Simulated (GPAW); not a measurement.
Runs of GPAW 26.7.0 on FeCu. It takes space group Cmmm (No. 65, orthorhombic). The conventional cell has a = 2.877 Å, b = 3.976 Å, c = 4.138 Å, α = 90.00°, β = 90.00°, γ = 90.00°. Cu (site symmetry mmm) has 4 Cu at 2.45 Å and 4 Fe at 2.52 Å as nearest neighbours. Fe (site symmetry mmm) has 4 Fe at 2.45 Å and 4 Cu at 2.52 Å as nearest neighbours. The cell comes from a database or a generator and needn't be the stable form of this composition.

| task | cell | smearing | gap on the mesh (eV) | pressure (GPa) | moment (μB) |
| --- | --- | --- | --- | --- | --- |
| single point | the cell as VASP's run set it | gaussian 0.05 eV | none | 2.6 | 2.57 |
| single point | as given | gaussian 0.1 eV | none | 2.5 | (a) |
| single point | as given | gaussian 0.05 eV | none | 2.6 | 2.57 |
| single point | as given | fermi-dirac 0.05 eV | none | 2.5 | 2.55 |

Alike in all rows: level PBE; potentials or basis GPAW PAW data sets (gpaw-data 1.2.1), pw; spin collinear, ferromagnetic start; k mesh 11 × 11 × 7; cutoff (eV) 600.

Fill in the values left out.

(a) 2.56.

A k mesh can miss the band edges.

A gap of «none» marks a metal or a gap under the smearing width.

Not every run made on this cell is shown here.

Cost: 4 timed runs behind this (PBE single point; inputs of 2 atoms) took 67 s to 2.2 min of wall time each, on one thread of various Arm Neoverse and Intel Xeon processors. The hosts were shared with other jobs, which can slow a run.
